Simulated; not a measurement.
**MgO (Fm-3m): band structure**

Does MgO (Fm-3m) have a gap, and where are its band edges? Aim: a band structure, for MgO (Fm-3m), run from a script.

The COD entry's cell or inner coordinates are ideal or old and differ from later refinements, so a difference from it is no clean test against experiment.

Computed with an electronic-structure code through its Python package. Level of theory: DFT LDA, plane waves, PAW.

## Step 1: The system

It takes space group Fm-3m (No. 225, cubic). The conventional cell has a = 4.217 Å, b = 4.217 Å, c = 4.217 Å, α = 90.00°, β = 90.00°, γ = 90.00°. Mg (site symmetry m-3m) has 6 O at 2.11 Å as nearest neighbours. O (site symmetry m-3m) has 6 Mg at 2.11 Å as nearest neighbours.

Input file mgo.extxyz:

```xyz
2
Lattice="0.0 2.1085 2.1085 2.1085 0.0 2.1085 2.1085 2.1085 0.0" Properties=species:S:1:pos:R:3 pbc="T T T"
Mg    0.00000000    0.00000000    0.00000000
O     2.10850000    2.10850000    2.10850000
```

## Step 2: Script

mgo.py

```python
# -*- coding: utf-8 -*-
"""Band structure of MgO."""

import dft as az
import matplotlib.pyplot as plt
import numpy as np

xtal = az.Crystal.from_extxyz("mgo.extxyz")

# vertices of the path, as fractions of the reciprocal vectors
path = [
    ("K", (0.375, 0.375, 0.75)),
    ("G", (0.0, 0.0, 0.0)),
    ("L", (0.5, 0.5, 0.5)),
    ("W", (0.5, 0.25, 0.75)),
    ("X", (0.5, 0.0, 0.5)),
]
setup = (
    xtal.calculation()
    .functional("lda")
    .basis(34 * az.Ry)
    .kpoints(7, center="gamma")
    .occupations(az.OccupationsMethod.FIXED)
    .band_structure([point for _, point in path], intervals=4)
    .scf(extra_bands=6)
)
planned = setup.session().plan(threads=1)
facts = planned.describe()
print("plan:", facts["n_bands"], "bands,", len(facts["kpoints_frac"]), "k-points, plane waves", facts["n_pw_range"], "grid", facts["fft_dense"])
done = planned.execute()
rep = done.report

energy = rep["free_energy_ev"]
print("MgO: {:.6f} eV = {:.6f} Ry = {:.6f} Ha".format(energy, energy / 13.605693, energy / 27.211386))
print("Fermi level {:.4f} eV, {} k-points, {} symmetry operations".format(rep["fermi_energy_ev"], rep["n_kpoints"], rep["n_symmetry_ops"]))

bands = done.band_structure()
fermi = bands.fermi_energy_ev
print(f"zero of the bands: {fermi:.3f} eV, the Fermi level found on the SCF mesh")
reciprocal = 2 * np.pi * np.linalg.inv(done.lattice.cell_ang).T
steps = np.linalg.norm(np.diff(bands.kpoints_frac @ reciprocal, axis=0), axis=1)
distance = np.concatenate([[0], np.cumsum(steps)])
fig, ax = plt.subplots(figsize=(5, 4))
for channel, colour in zip(bands.channels, ("C0", "C3")):
    ax.plot(distance, channel.eigenvalues_ev - fermi, colour, lw=1)
ax.set_xticks(distance[::4], [label for label, _ in path])
ax.set(ylim=(-4, 4), ylabel="E - E_F (eV)", xlim=(0, distance[-1]))
ax.grid(axis="x")
fig.savefig("bands.png", dpi=100)
first = bands.channels[0].eigenvalues_ev - fermi
near = np.argsort(np.abs(first.mean(axis=0)))[:4]
for band in sorted(near):
    print(f"band {band + 1}: {first[:, band].min():.3f} to {first[:, band].max():.3f} eV")
```

## Step 3: The calls as engine input

The engine receives this input:

```yaml
crystal:
  lattice:
    - [0.0, 2.1085, 2.1085]
    - [2.1085, 0.0, 2.1085]
    - [2.1085, 2.1085, 0.0]
  atoms:
    - { symbol: Mg, position: [0.0, 0.0, 0.0] }
    - { symbol: O, position: [0.5, 0.5, 0.5] }
basis:
  ecutwfc: 462.593566181796
kpoints:
  mp_grid:
    grid: [7, 7, 7]
    shift: [0.0, 0.0, 0.0]
  band_path:
    path:
      - [0.375, 0.375, 0.75]
      - [0.0, 0.0, 0.0]
      - [0.5, 0.5, 0.5]
      - [0.5, 0.25, 0.75]
      - [0.5, 0.0, 0.5]
    npoints: 4
hamiltonian:
  xc: lda
scf:
  n_extra_bands: 6
  occupations:
    method: fixed
```

## Step 4: Launch

On the command line:

```sh
python mgo.py
```

**Question.** What results will this script give? Wanted: free energy; gap on the path; valence top / conduction bottom.

**Answer**, as computed:

| quantity | value |
| --- | --- |
| free energy | -2460.0568 eV (-1230.0284 eV/atom) |
| gap on the path | 4.62 eV, direct |
| valence top / conduction bottom | at Γ / at Γ |

In words: The path gives a gap of 4.62 eV, direct (valence top at Γ, conduction bottom at Γ); points off the path could narrow it. A measured gap of MgO is 7.83 eV (quoted in “Electronic structure of alkaline earth and post-transition metal oxides”, 2009, arxiv:0908.1581); the calculated 4.62 eV misses it by -40.9 %. Semilocal functionals underestimate gaps, which is the main cause of such a shortfall; excitons and temperature, left out, lower measured gaps and so can't explain it. Reading the output:
- An absolute Fermi energy rests on an arbitrary zero of the periodic potential and has no direct meaning.
- Of the deposited cell: the entry's cell lengths or inner coordinates differ somewhat from later room-temperature determinations.
- Gaps and levels are Kohn-Sham values on a finite set of k-points.

**Sources of the measured values.**

From “Electronic structure of alkaline earth and post-transition metal oxides”, 2009, arxiv:0908.1581, for a bulk crystal of MgO: band gap 7.83 eV.

Of two timed runs behind this (inputs of 2 atoms), the shorter took 0.51 s of wall time and the longer 1.8 s, on one thread of AMD EPYC 7R43 (Zen 3). The hosts were shared with other jobs. The program was a development build.
